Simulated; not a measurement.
# CaMn2As2: a series of runs

A sequence of runs on CaMn2As2, in the order made. Open shells can settle in several states, so each run is read by itself.

Program: an electronic-structure code. Level of theory: DFT PBEsol, scalar-relativistic, plane waves, PAW. These are calculated values, not measurements.

**Experimental background.**

Q: What is the crystal structure?
A: It is the trigonal $\mathrm{CaAl_2Si_2}$ type, space group $P\bar{3}m1$. Rietveld refinement of powder X-ray data from crushed Sn-flux crystals at room temperature gives $a = 4.2376(1)$ Å and $c = 7.0331(2)$ Å in the hexagonal setting, with a shortest Mn–Mn distance of $3.0112(2)$ Å [1].

Q: Where does it order magnetically?
A: The heat capacity of single crystals has a sharp anomaly at $62(3)$ K, taken as the Néel temperature [1]. $^{75}$As NMR on Sn-flux crystals also detects the transition at 62 K [2].

Q: What is the ordered state?
A: The compound is an antiferromagnetic insulator [1]. Broad, complex NMR spectra show a distribution of internal fields at the As site, and analysis of their shape gives a two-dimensional incommensurate state with Mn moments in the $ab$ plane [2]. A collinear calculation in a small commensurate cell therefore only approximates this ground state.

Q: What is the electric-field gradient at As?
A: In the paramagnetic state the quadrupole frequency, $\nu_Q = e^2QV_{zz}/2h$, falls from 1.70 MHz at 275 K to 0.70 MHz at 66 K; the spectra are well reproduced with $\eta = 0$ and the principal axis along $c$ [2]. With so large a change, the 275 K value is a poor target for a static calculation.

Q: What is the Debye temperature?
A: The low-temperature $T^3$ heat capacity of a single crystal gives $297(3)$ K, though antiferromagnetic spin waves could contribute to that term if their spectrum has no anisotropy gap [1]. The lattice value would then be higher.

Sources

[1] "Antiferromagnetism in trigonal SrMn2As2 and CaMn2As2 single crystals" (2016, arXiv:1605.02052)
[2] "Incommensurate and commensurate antiferromagnetic states in CaMn2As2 and SrMn2As2 revealed by 75As NMR" (2021, arXiv:2112.00836)

The runs below aren't set against these values.

**1. The system as given**

Symmetry: P-3m1, No. 164, trigonal system. Conventional cell: a = 4.000 Å, b = 4.000 Å, c = 6.996 Å, α = 90.00°, β = 90.00°, γ = 120.00°. Ca (site symmetry -3m) has 6 As at 2.99 Å in its first shell of neighbours. Mn (site symmetry 3m) is surrounded by 4 As at 2.41 to 2.44 Å. Around As (site symmetry 3m) lie 4 Mn at 2.41 to 2.44 Å and 3 Ca at 2.99 Å.

Coordinates:

```cif
data_structure
_symmetry_space_group_name_H-M 'P 1'
_symmetry_Int_Tables_number 1
_cell_length_a 4.0003
_cell_length_b 4.0003
_cell_length_c 6.9955
_cell_angle_alpha 90.000
_cell_angle_beta 90.000
_cell_angle_gamma 120.000
_cell_volume 96.95
loop_
_atom_site_label
_atom_site_type_symbol
_atom_site_fract_x
_atom_site_fract_y
_atom_site_fract_z
_atom_site_occupancy
Ca1 Ca 0.00000 0.00000 0.00000 1
Mn1 Mn 0.33333 0.66667 0.61587 1
Mn2 Mn 0.66667 0.33333 0.38413 1
As1 As 0.66667 0.33333 0.72910 1
As2 As 0.33333 0.66667 0.27090 1
```

**2. The database's cell and atoms**

The input, input.yaml:

```yaml
crystal:
  lattice:
    - [4.0003377127, 0.0, 0.0]
    - [-2.0001688564, 3.4643940829, 0.0]
    - [0.0, 0.0, 6.995535]
  atoms:
    - { symbol: Ca, position: [0.0, 0.0, 0.0] }
    - { symbol: Mn, position: [0.33333333, 0.66666667, 0.615869], spin: 2.35 }
    - { symbol: Mn, position: [0.66666667, 0.33333333, 0.384131], spin: 2.35 }
    - { symbol: As, position: [0.66666667, 0.33333333, 0.729099] }
    - { symbol: As, position: [0.33333333, 0.66666667, 0.270901] }
basis:
  ecutwfc: 420
kpoints:
  mp_grid: { grid: [12, 12, 6] }
hamiltonian:
  xc: pbesol
scf:
  occupations: { method: gaussian, width: 0.1 }
output:
  forces: true
  stress: true
  eigenvalues: true
  populations: true
magnetization:
  spin_polarized: true
```

The run is started by

```console
$ dft run input.yaml --threads 2 --pin off --max-ram 5120MiB --backend cpu --events-out ev --progress --plain --runs-dir out
```

Output, shortened:

```text
Warning: RAYON_NUM_THREADS=2 ignored (pool sized by the plan → 2); use --threads N
[...]
Pseudopotentials: kind: paw
Pseudopotential: Ca, paw, valence charge 10, recommended cutoff 420 eV (normal), Ca.paw
Pseudopotential: Mn, paw, valence charge 15, recommended cutoff 420 eV (normal), Mn.paw
Pseudopotential: As, paw, valence charge 15, recommended cutoff 420 eV (normal), As.paw
Functional definition: PBEsol
[...]
Crystal: 5 atoms, lattice volume = 96.949 Å³
Basis set: ecut = 420 eV, 1919 PW (Γ), exchange–correlation on 54×54×96 points (8 copies of the dense FFT grid, shifted against one another)
Bands: 45, of which v1, the nominal top of the filled ones, is band 35 counted from 1 (34 counted from 0)
Symmetry: 12 space group operations
Space group: P-3m1 (ITA 164), of the structure as read, at distance tolerance 4.6e-5 Å
Magnetic group: BNS 164.85 (UNI 1315), of the structure as read, at distance tolerance 4.6e-5 Å
k-points: 100 of 864
[...]
Starting moments: Σ|m| = 4.7 μB on 2 of 5 sites
[...]
SCF iter   1: F=—  HF=-19158.993822 eV  |F-HF|=—  |Δ(HF+E_count)|=         —  Δρ=4.11e-2 (↑4.11e-2 ↓3.88e-2)  dr2=6.00e0  dr2_m=8.41e-1  M=5.295 μB ∫|m|=5.837 μB  β_m=0.30  ethr=3.10e-3  ⟨swp⟩=8.5  Hψ=38040  notcnv=0  defer=2
[...]
spin=Collinear: Kerker preconditioning applied to the charge; magnetization (m = ρ↑ − ρ↓) channel mixes plain (no charge-response kernel on spin).
[...]
SCF iter  14: F=-19159.444832 eV  HF=-19159.444832 eV  |F-HF|=5.30e-8  |Δ(HF+E_count)|=   2.14e-8  Δρ=3.36e-6 (↑3.36e-6 ↓3.13e-6)  dr2=5.86e-8  dr2_m=6.00e-11  M=5.127 μB ∫|m|=5.721 μB  ethr=5.55e-11  ⟨swp⟩=8.7  Hψ=36589  notcnv=0
[...]
WARN: an SCF from antiferromagnetic starting moments (0.00, -2.59, 2.59, 0.00, 0.00 Bohr magnetons, atom by atom) was not made, by what the run has read of turns of its moments that order reads lower: the deck asks for what bars it, or types moments that do (magnetization.spin_polarized, [...]
SCF converged after 14 iterations
Magnetization: 5.1270 μB (37.5635 up, 32.4365 down)
Absolute magnetization: 5.7174 μB (∫|ρ↑−ρ↓|, with the PAW one-centre terms)
Spin contamination: 0.1961 ħ² per cell (⟨S²⟩ above its minimum at these occupations)
Per-site moments (μB) at R_I (Å): [(-0.005349350931713561, 1.2323763316485457), (2.471491652484322, 0.9954597336255), (2.4714916524843216, 0.9954597336255), (-0.08666411657899002, 0.9954597336255), (-0.08666411657898981, 0.9954597336255)]
Free energy (F): -19159.444832 eV
[...]
E sigma→0 (E₀):  -19159.435124 eV
Entropy (-TS):   -0.019416 eV (-3.883 meV/atom)
Fermi energy:    11.096481 eV
[...]
--- Forces (eV/Å), atoms counted from 1 ---
  atom   1  Ca    -0.00000000     0.00000000    -0.00000000
  atom   2  Mn    -0.00000000     0.00000000    -0.11968846
  atom   3  Mn     0.00000000    -0.00000000     0.11968846
  atom   4  As     0.00000000    -0.00000000    -0.29713723
  atom   5  As    -0.00000000     0.00000000     0.29713723
[...]
--- Stress (GPa, compression-positive) ---
       -4.701448       0.000000       0.000000
        0.000000      -4.701448      -0.000000
        0.000000      -0.000000      -4.677094
  P = ⅓ Tr σ = -4.6933 GPa (-46.933 kbar)
--- Band table (eV; the first three rows and the last of 200) ---
[...]
--- Löwdin populations: 5 sites ---
  site symbol       q [e]    m [muB]
     0     Ca      8.4206    -0.0036
     1     Mn     14.4740     2.7276
     2     Mn     14.4740     2.7276
     3     As     15.8893    -0.1641
     4     As     15.8893    -0.1641
  spilling = 0.012185 (of n_electrons = 70.000000)
```

Caution: the run may have ended on a state that is not the lowest.

It took 38 s on 2 threads of Arm Neoverse V2, shared host; peak memory 0.83 GiB.

**3. The database's cell, atoms relaxed**

input.yaml, as its differences from that of step 2:

```diff
@@ -26 +26,5 @@
   spin_polarized: true
+relax:
+  adjacent_minimum: "off"
+  f_tol: 0.01
+  max_steps: 40
```

The run is started by

```console
$ dft run input.yaml --threads 2 --pin off --max-ram 5120MiB --backend cpu --events-out ev --progress --plain --runs-dir out
```

Output, shortened:

```text
Warning: output.stress: scf.convergence.dr2_threshold = 1e-7 eV (the SCF's general default) is looser than the 5e-10 eV advised for a printed stress (1e-10 eV for each atom of the cell: 5). What an SCF threshold leaves in a stress goes as its square root, and in the free energy as the [...]
Warning: RAYON_NUM_THREADS=2 ignored (pool sized by the plan → 2); use --threads N
[...]
Pseudopotentials: kind: paw
Pseudopotential: Ca, paw, valence charge 10, recommended cutoff 420 eV (normal), Ca.paw
Pseudopotential: Mn, paw, valence charge 15, recommended cutoff 420 eV (normal), Mn.paw
Pseudopotential: As, paw, valence charge 15, recommended cutoff 420 eV (normal), As.paw
Functional definition: PBEsol
[...]
Crystal: 5 atoms, lattice volume = 96.949 Å³
Basis set: ecut = 420 eV, 1919 PW (Γ), exchange–correlation on 54×54×96 points (8 copies of the dense FFT grid, shifted against one another)
Bands: 45, of which v1, the nominal top of the filled ones, is band 35 counted from 1 (34 counted from 0)
Symmetry: 12 space group operations
Space group: P-3m1 (ITA 164), of the structure as read, at distance tolerance 4.6e-5 Å
[...]
WARN: an SCF from antiferromagnetic starting moments (0.00, -2.53, 2.53, 0.00, 0.00 Bohr magnetons, atom by atom) was not made, by what the run has read of turns of its moments that order reads lower: the deck asks for what bars it, or types moments that do (magnetization.spin_polarized, [...]
  atom   3  Mn     0.00000000    -0.00000000    -0.00248525
  atom   4  As     0.00000000    -0.00000000     0.00198120
  atom   5  As    -0.00000000     0.00000000    -0.00198120
[...]
--- Stress (GPa, compression-positive) ---
       -4.757653       0.000000       0.000000
        0.000000      -4.757653      -0.000000
        0.000000      -0.000000      -3.608701
  P = ⅓ Tr σ = -4.3747 GPa (-43.747 kbar)
--- Band table (eV; the first three rows and the last of 200) ---
[...]
--- Relaxed structure (4 steps of the walk, 4 accepted, 0 SCFs on fresh bases) ---
  F+E_penalty+E_count = -19159.45378161 eV   max|allowed force component| = 2.485e-3 eV/Å
  atoms:
    - { symbol: Ca, position: [1.9893835010592822e-34, 1.1118423008613076e-35, 7.341558844366627e-35] }
    - { symbol: Mn, position: [0.3333333333333333, 0.6666666666666666, 0.6152626576191915] }
    - { symbol: Mn, position: [0.6666666666666667, 0.3333333333333333, 0.38473734238080864] }
    - { symbol: As, position: [0.6666666666666667, 0.3333333333333333, 0.7250831932322049] }
    - { symbol: As, position: [0.3333333333333333, 0.6666666666666666, 0.2749168067677952] }
--- Löwdin populations: 5 sites ---
  site symbol       q [e]    m [muB]
     0     Ca      8.4263    -0.0040
     1     Mn     14.4868     2.6683
     2     Mn     14.4868     2.6683
     3     As     15.8709    -0.1641
     4     As     15.8709    -0.1641
  spilling = 0.012261 (of n_electrons = 70.000000)
```

Caution: the run may have ended on a state that is not the lowest.

Run time: 94 s. Hardware: 2 threads of Arm Neoverse V2, shared host; peak memory 0.84 GiB.

**4. The runs at a glance**

| step | level | volume (Å³/atom) | pressure (GPa) | gap on the mesh (eV) | largest spin moment (μB) | time |
| --- | --- | --- | --- | --- | --- | --- |
| 2 | PBEsol, scalar-relativistic | 19.390 | -4.7 | metal | 2.47 | 38 s |
| 3 | PBEsol, scalar-relativistic | 19.390 | -4.4 | metal | 2.41 | 94 s |

A relaxation can end in another state than it starts from.

Each row holds for the state that its run reached, which need not be the ground state, so the rows aren't joined into a trend here.
